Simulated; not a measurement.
Geometry optimisation, DFT PBE, scalar-relativistic, plane waves, PAW.

input.yaml

```yaml
crystal:
  lattice:
    - [6.607, 0.0, 0.0]
    - [0.0, 6.607, 0.0]
    - [0.0, 0.0, 5.982]
  atoms:
    - { symbol: Zr, position: [0.0049548, 0.4978309, 0.2490949] }
    - { symbol: Zr, position: [-0.0047156, -0.0039623, -0.0021959] }
    - { symbol: Si, position: [0.5001745, -0.0052614, 0.2494138] }
    - { symbol: Si, position: [-0.0034371, -0.0026127, 0.4953252] }
    - { symbol: O, position: [0.4969454, 0.3231535, 0.8119611] }
    - { symbol: O, position: [0.6777173, -0.0005312, 0.067557] }
    - { symbol: O, position: [-0.0049921, 0.1855184, 0.3141802] }
    - { symbol: O, position: [0.3158462, 0.004079, 0.0728712] }
    - { symbol: O, position: [0.4984537, 0.1836785, 0.430298] }
    - { symbol: O, position: [0.1863897, -0.0045711, 0.6857863] }
    - { symbol: O, position: [0.5031731, 0.824316, 0.4336505] }
    - { symbol: O, position: [0.3205221, 0.4863684, 0.1772168] }
    - { symbol: Zr, position: [0.5082111, 0.0015044, 0.7474545] }
    - { symbol: Zr, position: [0.5029147, 0.5001613, 0.5017449] }
    - { symbol: B, position: [-0.0035098, 0.5021581, 0.7573532], spin: 1.0 }
    - { symbol: O, position: [0.0008593, 0.8178793, 0.3165337] }
    - { symbol: O, position: [0.1858639, 0.4979089, 0.5632228] }
    - { symbol: O, position: [0.4978564, 0.6825852, 0.8228345] }
    - { symbol: O, position: [0.8201791, 0.4988384, 0.568205] }
    - { symbol: O, position: [0.0026456, 0.6795362, 0.9277219] }
    - { symbol: O, position: [0.682555, 0.4989805, 0.176413] }
    - { symbol: O, position: [0.0071394, 0.3201898, 0.9285649] }
    - { symbol: O, position: [0.8093123, -0.0025563, 0.6823831] }
magnetization:
  spin_polarized: true
basis:
  ecutwfc: 420.0
kpoints:
  mp_grid: { grid: [2, 2, 2] }
hamiltonian:
  xc: pbe
  pseudopotentials: { kind: paw, paw: { folder: soft_1 } }
scf:
  occupations: { method: gaussian, width: 0.02 }
  lower_state_search: "off"
relax:
  f_tol: 0.03
  max_steps: 60
  adjacent_minimum: "off"
```

Run as:

```bash
$ dft run input.yaml --threads 4 --pin off --max-ram 10240MiB --backend cpu --events-out ev --progress --plain --runs-dir out
```

Where does it end, and by what steps?

It converged. Limits of this set-up: coarse k mesh, a small cell, in which the defect meets its images. After 15 steps the energy has fallen by 1.562 eV; O12 moved furthest, 0.62 Å.

| step | energy less start (eV) | largest force component (eV/Å) | accepted |
| --- | --- | --- | --- |
| 0 | 0.0000 | 2.145 | yes |
| 1 | -0.9142 | 1.374 | yes |
| 2 | -1.3175 | 0.620 | yes |
| 3 | -1.3755 | 0.358 | yes |
| 4 | -1.4061 | 0.219 | yes |
| 5 | -1.4232 | 0.572 | yes |
| 6 | -1.4491 | 0.376 | yes |
| 7 | -1.5067 | 0.362 | yes |
| 8 | -1.5367 | 0.241 | yes |
| 9 | -1.5418 | 0.217 | yes |
| 10 | -1.5088 | 0.914 | no |
| 11 | -1.5453 | 0.206 | yes |
| 12 | -1.5440 | 0.307 | no |
| 13 | -1.5612 | 0.069 | yes |
| 14 | -1.5607 | 0.082 | no |
| 15 | -1.5621 | 0.023 | yes |

```xyz
23
Lattice="6.6070 0.0000 0.0000 0.0000 6.6070 0.0000 0.0000 0.0000 5.9820" Properties=species:S:1:pos:R:3
Zr -0.205 3.298 1.316
Zr -0.006 -0.005 -0.118
Si 3.284 -0.003 1.428
Si -0.013 -0.005 2.891
O 3.343 2.071 4.864
O 4.512 -0.004 0.346
O -0.014 1.216 1.810
O 2.057 -0.001 0.354
O 3.300 1.211 2.523
O 1.207 -0.006 3.979
O 3.303 5.389 2.522
O 1.905 3.299 1.632
Zr 3.293 -0.003 4.438
Zr 3.481 3.300 3.085
B 0.020 3.299 4.542
O -0.012 5.381 1.809
O 1.421 3.299 3.920
O 3.337 4.530 4.863
O 5.668 3.299 3.440
O -0.044 4.456 5.443
O 4.413 3.298 1.157
O -0.043 2.141 5.442
O 5.378 -0.005 3.981
```

Run time: 4.1 min on 4 threads of Arm Neoverse V2, on a shared host, peak memory 1.7 GiB.
